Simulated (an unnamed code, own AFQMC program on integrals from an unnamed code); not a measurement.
# The boron atom (quartet): quantum Monte Carlo beside coupled cluster, cc-pVQZ

How near does AFQMC come to the top of the ladder for the boron atom (quartet)?

Method: cc-pVQZ, frozen cores; program: unnamed code, Gaussian basis, and an in-house AFQMC program on its integrals; all values are calculated.

The runs, in order: Full CI; PBE (unrestricted); r2SCAN (unrestricted); PBE0 (unrestricted); B3LYP (unrestricted); wB97M-V (unrestricted); B2PLYP (unrestricted); CCSD(T) on UHF; Phaseless AFQMC, CISD trial on UHF; Phaseless AFQMC, single-determinant trial on UHF.

## (1) The atom

A free atom, in its lowest state of this spin that the program finds.

1 atom, charge 0, spin multiplicity 4.

## (2) Full CI

Contents of in.yaml:

```yaml
crystal:
  periodic: [false, false, false]
  atoms:
    - {symbol: B, position_ang: [0.000000, 0.000000, 0.000000]}
basis:
  gaussian: {orbitals: cc-pVQZ}
magnetization: {spin_polarized: false, initial_magnetization: 3}
correlation: {method: fci, electrons: outside_noble_gas}
```

On the command line:

```bash
$ dft run in.yaml --threads 1 --pin off --events-out ev --progress --plain --max-ram 1843MiB
```

Log:

```text
Functional definition: HF
  name "HF"
  cite "Fock, Z. Phys. 61, 126 (1930) doi:10.1007/BF01340294"
  parent pbe
  exchange = exact_x
  correlation = 0
552 factors; integrals over basis functions are off by at most 2.1e-8 eV
mean field evaluation 1: about -663.3239 eV, gradient 1.0e1 eV
mean field evaluation 2: about -663.3239 eV, gradient 1.0e1 eV
mean field evaluation 4: about -665.3855 eV, gradient 4.2e-1 eV
mean field evaluation 8: about -665.3841 eV, gradient 1.8e-5 eV
mean field evaluation 16: about -665.3878 eV, gradient 6.4e-3 eV
mean field evaluation 32: about -665.3726 eV, gradient 1.0e0 eV
mean field -665.38414365 eV, -24.4524162654 hartree, gradient 2.0e-6 eV, S^2 3.750000; 3 other end points of the search recorded, 0 dependent functions left out
1 core orbitals not correlated: weight in the atoms' cores, before any rotation towards them, 1.000 or more for the frozen orbitals, at most 0.000 for the correlated occupied ones
reference -665.38414365 eV, -24.4524162654 hartree; 3, 0 occupied and 51, 54 virtual orbitals, 552 factors
state -665.84303463 eV, -24.4692801979 hartree
Total energy: -665.84303463 eV, -24.4692801979 hartree
```

Wall time 1.5 s (1 thread of Intel Xeon Platinum 8488C, shared host).

From the report: 3,090 determinants, symmetry B2g.

## (3) PBE (unrestricted)

Contents of in.yaml:

```yaml
crystal:
  periodic: [false, false, false]
  atoms:
    - {symbol: B, position_ang: [0.000000, 0.000000, 0.000000]}
basis:
  gaussian: {orbitals: cc-pVQZ}
magnetization: {spin_polarized: true, initial_magnetization: 3}
hamiltonian: {xc: {name: PBE}}
output: {orbitals: {seedname: orbitals}}
```

Launched as before.

Log:

```text
Functional definition: PBE
  name "PBE"
  cite "Perdew, Burke & Ernzerhof, Phys. Rev. Lett. 77, 3865 (1996) doi:10.1103/PhysRevLett.77.3865"
  parent pbe
  parameter kappa = 0.804
  parameter beta = 0.06672455060314922
  exchange = pbe_x(kappa = kappa, mu = beta*pi^2/3)
  correlation = pbe_c(beta = beta)
166 factors; their error is unknown
mean field evaluation 1: about -666.3240 eV, gradient 3.2e0 eV
mean field evaluation 2: about -666.3905 eV, gradient 1.9e0 eV
mean field evaluation 4: about -666.4263 eV, gradient 1.1e-2 eV
mean field evaluation 8: about -666.4234 eV, gradient 3.9e-5 eV
mean field evaluation 16: about -666.4234 eV, gradient 9.7e-6 eV
mean field -666.42342006 eV, -24.4906089693 hartree, gradient 3.9e-5 eV, S^2 3.750006; 1 other end points of the search recorded, 0 dependent functions left out
reference -666.42345215 eV, -24.4906101486 hartree; 4, 1 occupied and 51, 54 virtual orbitals, 166 factors
Total energy: -666.42345215 eV, -24.4906101486 hartree
```

It took 0.3 s on 1 thread of Intel Xeon Platinum 8488C, shared host.

From the report: ⟨S²⟩ of the determinant 3.750 (pure quartet: 3.75).

## (4) r2SCAN (unrestricted)

in.yaml, as its differences from that of step 3:

```diff
@@ -7,3 +7,2 @@
 magnetization: {spin_polarized: true, initial_magnetization: 3}
-hamiltonian: {xc: {name: PBE}}
-output: {orbitals: {seedname: orbitals}}
+hamiltonian: {xc: {name: r2SCAN}}
```

Same command.

Log, shortened:

```text
Functional definition: r2SCAN
  name "r2SCAN"
  cite "Furness, Kaplan, Ning, Perdew & Sun, J. Phys. Chem. Lett. 11, 8208 (2020) doi:10.1021/acs.jpclett.0c02405"
  cite "Furness, Kaplan, Ning, Perdew & Sun, J. Phys. Chem. Lett. 11, 9248 (2020) doi:10.1021/acs.jpclett.0c03077"
  parent r2scan
[...]
166 factors; their error is unknown
[...]
mean field -667.48434607 eV, -24.5295972811 hartree, gradient 5.8e-6 eV, S^2 3.750015; 14 other end points of the search recorded, 0 dependent functions left out
reference -667.48435719 eV, -24.5295976897 hartree; 4, 1 occupied and 51, 54 virtual orbitals, 166 factors
Total energy: -667.48435719 eV, -24.5295976897 hartree
```

Run time: 1.7 s. Hardware: 1 thread of Intel Xeon Platinum 8488C, shared host.

From the report: ⟨S²⟩ of the determinant 3.750 (pure quartet: 3.75).

## (5) PBE0 (unrestricted)

in.yaml, as its differences from that of step 4:

```diff
@@ -7,2 +7,3 @@
 magnetization: {spin_polarized: true, initial_magnetization: 3}
-hamiltonian: {xc: {name: r2SCAN}}
+hamiltonian: {xc: {name: PBE0}}
+output: {orbitals: {seedname: orbitals}}
```

The command is unchanged.

Log:

```text
Functional definition: PBE0
  name "PBE0"
  cite "Adamo & Barone, J. Chem. Phys. 110, 6158 (1999) doi:10.1063/1.478522"
  cite "Perdew, Burke & Ernzerhof, Phys. Rev. Lett. 77, 3865 (1996) doi:10.1103/PhysRevLett.77.3865"
  parent pbe
  parameter a = 0.25
  parameter kappa = 0.804
  parameter beta = 0.06672455060314922
  exchange = (1 - a)*pbe_x(kappa = kappa, mu = beta*pi^2/3) + a*exact_x
  correlation = pbe_c(beta = beta)
171 factors; their error is unknown
mean field evaluation 1: about -666.6532 eV, gradient 2.5e0 eV
mean field evaluation 2: about -666.6979 eV, gradient 4.3e-1 eV
mean field evaluation 4: about -666.6993 eV, gradient 3.4e-3 eV
mean field evaluation 8: about -666.6969 eV, gradient 2.2e-5 eV
mean field -666.69687561 eV, -24.5006582753 hartree, gradient 2.2e-5 eV, S^2 3.750004; 0 other end points of the search recorded, 0 dependent functions left out
reference -666.69690057 eV, -24.5006591927 hartree; 4, 1 occupied and 51, 54 virtual orbitals, 171 factors
Total energy: -666.69690057 eV, -24.5006591927 hartree
```

Run time: 0.21 s. Hardware: 1 thread of Intel Xeon Platinum 8488C, shared host.

From the report: ⟨S²⟩ of the determinant 3.750 (pure quartet: 3.75).

## (6) B3LYP (unrestricted)

in.yaml, as its differences from that of step 5:

```diff
@@ -7,3 +7,2 @@
 magnetization: {spin_polarized: true, initial_magnetization: 3}
-hamiltonian: {xc: {name: PBE0}}
-output: {orbitals: {seedname: orbitals}}
+hamiltonian: {xc: {name: B3LYP}}
```

The command is unchanged.

Log:

```text
Functional definition: B3LYP
  name "B3LYP"
  cite "Stephens, Devlin, Chabalowski & Frisch, J. Phys. Chem. 98, 11623 (1994) doi:10.1021/j100096a001"
  cite "Becke, Phys. Rev. A 38, 3098 (1988) doi:10.1103/PhysRevA.38.3098"
  cite "Lee, Yang & Parr, Phys. Rev. B 37, 785 (1988) doi:10.1103/PhysRevB.37.785"
  cite "Vosko, Wilk & Nusair, Can. J. Phys. 58, 1200 (1980) doi:10.1139/p80-159"
  parameter a0 = 0.2
  parameter ax = 0.72
  parameter ac = 0.81
  exchange = (1 - a0 - ax)*slater_x + ax*b88_x + a0*exact_x
  correlation = (1 - ac)*vwn_rpa_c + ac*lyp_c
166 factors; their error is unknown
mean field evaluation 1: about -667.5105 eV, gradient 2.8e0 eV
mean field evaluation 2: about -667.5590 eV, gradient 6.3e-1 eV
mean field evaluation 4: about -667.5620 eV, gradient 7.4e-3 eV
mean field evaluation 8: about -667.5596 eV, gradient 3.4e-5 eV
mean field -667.55957474 eV, -24.5323618836 hartree, gradient 3.4e-5 eV, S^2 3.750005; 0 other end points of the search recorded, 0 dependent functions left out
reference -667.55975905 eV, -24.5323686569 hartree; 4, 1 occupied and 51, 54 virtual orbitals, 166 factors
Total energy: -667.55975905 eV, -24.5323686569 hartree
```

Run time: 0.24 s. Hardware: 1 thread of Intel Xeon Platinum 8488C, shared host.

From the report: ⟨S²⟩ of the determinant 3.750 (pure quartet: 3.75).

## (7) wB97M-V (unrestricted)

in.yaml, as its differences from that of step 6:

```diff
@@ -7,2 +7,3 @@
 magnetization: {spin_polarized: true, initial_magnetization: 3}
-hamiltonian: {xc: {name: B3LYP}}
+hamiltonian: {xc: {name: wB97M-V}}
+output: {orbitals: {seedname: orbitals}}
```

Launched as before.

Log, shortened:

```text
Functional definition: wB97M-V
  name "wB97M-V"
  cite "Mardirossian & Head-Gordon, J. Chem. Phys. 144, 214110 (2016) doi:10.1063/1.4952647"
  cite "Becke, J. Chem. Phys. 107, 8554 (1997) doi:10.1063/1.475007"
  cite "Vydrov & Van Voorhis, J. Chem. Phys. 133, 244103 (2010) doi:10.1063/1.3521275"
  # Of w^i u^j: cxij and so on, Table III.
[...]
  gx(w, u) = 1 - cx + cx01*u + cx10*w
  gss(w, u) = css00 + css04*u^4 + css10*w + css20*w^2 + css43*w^4*u^3
  gos(w, u) = cos00 + cos10*w + (cos20 + cos21*u)*w^2 + (cos60 + cos61*u)*w^6
[...]
      + integral(e_c_pw_mod_opposite_spin*gos(b97_w_opposite, b97_u_opposite)) + vv10(b, c)
166 factors; their error is unknown
62 factors; integrals over basis functions are off by at most 4.0e-5 eV
[...]
mean field -667.14068394 eV, -24.5169679305 hartree, gradient 9.2e-6 eV, S^2 3.750006; 0 other end points of the search recorded, 0 dependent functions left out
reference -667.14071099 eV, -24.5169689246 hartree; 4, 1 occupied and 51, 54 virtual orbitals, 166 factors
Total energy: -667.14071099 eV, -24.5169689246 hartree
```

Wall time 0.54 s (1 thread of Intel Xeon Platinum 8488C, shared host).

From the report: ⟨S²⟩ of the determinant 3.750 (pure quartet: 3.75).

## (8) B2PLYP (unrestricted)

Contents of in.yaml:

```yaml
crystal:
  periodic: [false, false, false]
  atoms:
    - {symbol: B, position_ang: [0.000000, 0.000000, 0.000000]}
basis:
  gaussian: {orbitals: cc-pVQZ}
magnetization: {spin_polarized: true, initial_magnetization: 3}
hamiltonian: {xc: {name: B2PLYP}}
correlation: {electrons: outside_noble_gas}
```

Launched as before.

Log, shortened:

```text
Functional definition: B2PLYP
  name "B2PLYP"
  cite "Grimme, J. Chem. Phys. 124, 034108 (2006) doi:10.1063/1.2148954"
  cite "Becke, Phys. Rev. A 38, 3098 (1988) doi:10.1103/PhysRevA.38.3098"
  cite "Lee, Yang & Parr, Phys. Rev. B 37, 785 (1988) doi:10.1103/PhysRevB.37.785"
[...]
335 factors; integrals over basis functions are off by at most 1.7e-4 eV
[...]
mean field -666.71493314 eV, -24.5013218773 hartree, gradient 7.3e-6 eV, S^2 3.750006; 0 other end points of the search recorded, 0 dependent functions left out
1 core orbitals not correlated: weight in the atoms' cores, before any rotation towards them, 1.000 or more for the frozen orbitals, at most 0.000 for the correlated occupied ones
reference -666.71505407 eV, -24.5013263214 hartree; 3, 0 occupied and 51, 54 virtual orbitals, 335 factors
second order -0.40542097 eV of doubles, -0.00000000 eV of singles
Total energy: -666.82451773 eV, -24.5053490368 hartree
```

It took 0.36 s on 1 thread of Intel Xeon Platinum 8488C, shared host.

From the report: ⟨S²⟩ of the determinant 3.750 (pure quartet: 3.75).

## (9) CCSD(T) on UHF

Contents of in.yaml:

```yaml
crystal:
  periodic: [false, false, false]
  atoms:
    - {symbol: B, position_ang: [0.000000, 0.000000, 0.000000]}
basis:
  gaussian: {orbitals: cc-pVQZ}
magnetization: {spin_polarized: true, initial_magnetization: 3}
correlation: {method: ccsd_t, electrons: outside_noble_gas, hamiltonian_folder: ham}
```

The command is unchanged.

Log, shortened:

```text
Functional definition: HF
  name "HF"
  cite "Fock, Z. Phys. 61, 126 (1930) doi:10.1007/BF01340294"
  parent pbe
[...]
335 factors; integrals over basis functions are off by at most 1.7e-4 eV
[...]
mean field -665.38524225 eV, -24.4524566384 hartree, gradient 8.4e-6 eV, S^2 3.750008; 4 other end points of the search recorded, 0 dependent functions left out
1 core orbitals not correlated: weight in the atoms' cores, before any rotation towards them, 1.000 or more for the frozen orbitals, at most 0.000 for the correlated occupied ones
reference -665.38524225 eV, -24.4524566384 hartree; 3, 0 occupied and 51, 54 virtual orbitals, 335 factors
second order -0.32575977 eV of doubles, -0.00000000 eV of singles
cycle   1  -0.41213589 eV  change   -8.6e-2 eV  update   2.3e-2
[...]
cycle   7  -0.45473602 eV  change    2.3e-6 eV  update   8.0e-7
perturbative correction -0.00319767 eV, -0.0001175122 hartree
Total energy: -665.84317594 eV, -24.4692853909 hartree
```

It took 0.72 s on 1 thread of Intel Xeon Platinum 8488C, shared host.

From the report: ⟨S²⟩ of the determinant 3.750 (pure quartet: 3.75); correlation -0.4579 eV; T1 0.004; largest double amplitude 0.04.

This run also writes the integrals to the folder ham.

## (10) Phaseless AFQMC, CISD trial on UHF

It reads the integrals that the CCSD(T) run on this determinant wrote.

On the command line:

```bash
$ afqmc ham --method phaseless --trial cisd --walkers 60 --populations 1 --least-time 40 --time-step 0.005 --steps-per-block 50 --equilibration-blocks 28 --max-blocks 300 --target-error 0.00021 --factor-cut 1e-05 --start spin_pure --seed 4961 --release-times 0.24,0.5,1,1.5 --release-step 0.02 --release-every 4 --taylor-order 6
```

Log:

```text
orbitals 54  electrons 3 0  factors 335 of 335
reference energy -24.45245664 Eh
CCSD correlation -0.01671124 Eh in 7 cycles, weight of the determinant in the CISD state 0.9885
Error: ValueError
```

Hardware: 1 thread, shared host.

No energy. The run doesn't count as converged.

## (11) Phaseless AFQMC, single-determinant trial on UHF

It reads the integrals that the CCSD(T) run on this determinant wrote.

On the command line:

```bash
$ afqmc ham --method phaseless --trial hf --walkers 120 --populations 1 --least-time 40 --time-step 0.005 --steps-per-block 20 --equilibration-blocks 112 --max-blocks 600 --target-error 0.00063 --factor-cut 1e-05 --start spin_pure --seed 9354 --taylor-order 6
```

Log:

```text
orbitals 54  electrons 3 0  factors 335 of 335
reference energy -24.45245664 Eh
CCSD correlation -0.01671124 Eh in 7 cycles, weight of the determinant in the CISD state 0.9885
energy of the start -24.452457 Eh
 block  time / (1/Eh)  mean weight  energy / Eh
     1     0.100  1.0012  -24.455649
     2     0.200  1.0001  -24.457918
     3     0.300  1.0007  -24.460040
     4     0.400  1.0003  -24.460202
     5     0.500  1.0003  -24.461731
     6     0.600  1.0002  -24.462781
     7     0.700  1.0000  -24.463301
     8     0.800  1.0007  -24.464158
     9     0.900  0.9998  -24.464744
    10     1.000  0.9996  -24.466066
    13     1.300  1.0000  -24.467383
    25     2.500  1.0005  -24.471274
    37     3.700  0.9998  -24.469027
    49     4.900  0.9997  -24.470283
    61     6.100  1.0002  -24.469368
    73     7.300  1.0008  -24.467960
    85     8.500  1.0002  -24.466839
    97     9.700  1.0007  -24.469930
   109    10.900  0.9996  -24.468071
   121    12.100  0.9987  -24.470088
   133    13.300  1.0007  -24.469656
   145    14.500  0.9996  -24.469174
   157    15.700  1.0007  -24.467254
   169    16.900  0.9991  -24.467268
   181    18.100  0.9996  -24.467954
   193    19.300  1.0009  -24.470211
   205    20.500  1.0000  -24.468538
   217    21.700  1.0005  -24.470829
   229    22.900  1.0002  -24.464895
   241    24.100  1.0002  -24.467436
   253    25.300  1.0000  -24.466900
   265    26.500  0.9999  -24.467800
   277    27.700  0.9995  -24.468446
   289    28.900  0.9984  -24.467417
   301    30.100  1.0005  -24.465811
   313    31.300  0.9963  -24.470145
   325    32.500  1.0017  -24.465544
   337    33.700  1.0008  -24.470545
   349    34.900  0.9999  -24.472567
   361    36.100  0.9998  -24.475231
   373    37.300  0.9993  -24.470178
   385    38.500  0.9990  -24.467641
   397    39.700  0.9995  -24.465027
   409    40.900  0.9998  -24.470403
   421    42.100  0.9997  -24.466611
   433    43.300  1.0000  -24.467644
   445    44.500  0.9988  -24.469488
   457    45.700  1.0017  -24.471243
   469    46.900  1.0000  -24.468533
   481    48.100  1.0001  -24.468803
   493    49.300  0.9995  -24.470120
   505    50.500  1.0002  -24.468255
blocks merged  error / Eh  count
     1  0.000115  400
     2  0.000153  200
     4  0.000203  100
     8  0.000259  50
    16  0.000311  25
    32  0.000364  12
energy -24.468647 +/- 0.000311 Eh
```

Energy -665.8258 ± 0.0085 eV. Caveats: constraint bias not in the error. The error still grows with block length (0.0085 to 0.0099 eV), so the bar is not settled and may be too small.

## (12) All levels side by side

The full CI on restricted orbitals is not used as the yardstick for these unrestricted rows.

On the UHF determinant, counted from CCSD(T) (a yardstick, not exact):

| level | energy (eV) | from CCSD(T) (kcal/mol) | statistical error (kcal/mol) |
| --- | --- | --- | --- |
| HF | -665.3852 | +10.56 |  |
| MP2 | -665.7110 | +3.05 |  |
| CCSD | -665.8400 | +0.07 |  |
| CCSD(T) | -665.8432 | 0.00 |  |
| Phaseless AFQMC, single-determinant trial, step 0.005, 120 walkers | -665.8258 | +0.40 | 0.20 |

The functionals' totals stand on their own zeros and serve differences with other points: PBE -666.423 eV; r2SCAN -667.484 eV; PBE0 -666.697 eV; B3LYP -667.560 eV; wB97M-V -667.141 eV; B2PLYP -666.825 eV.

## (13) Results

| quantity | value |
| --- | --- |
| Phaseless AFQMC, single-determinant trial on UHF from CCSD(T) | +0.40 ± 0.20 kcal/mol |

What this shows: Error bars are statistical and leave out the constraint, the time step and what remains of the start.
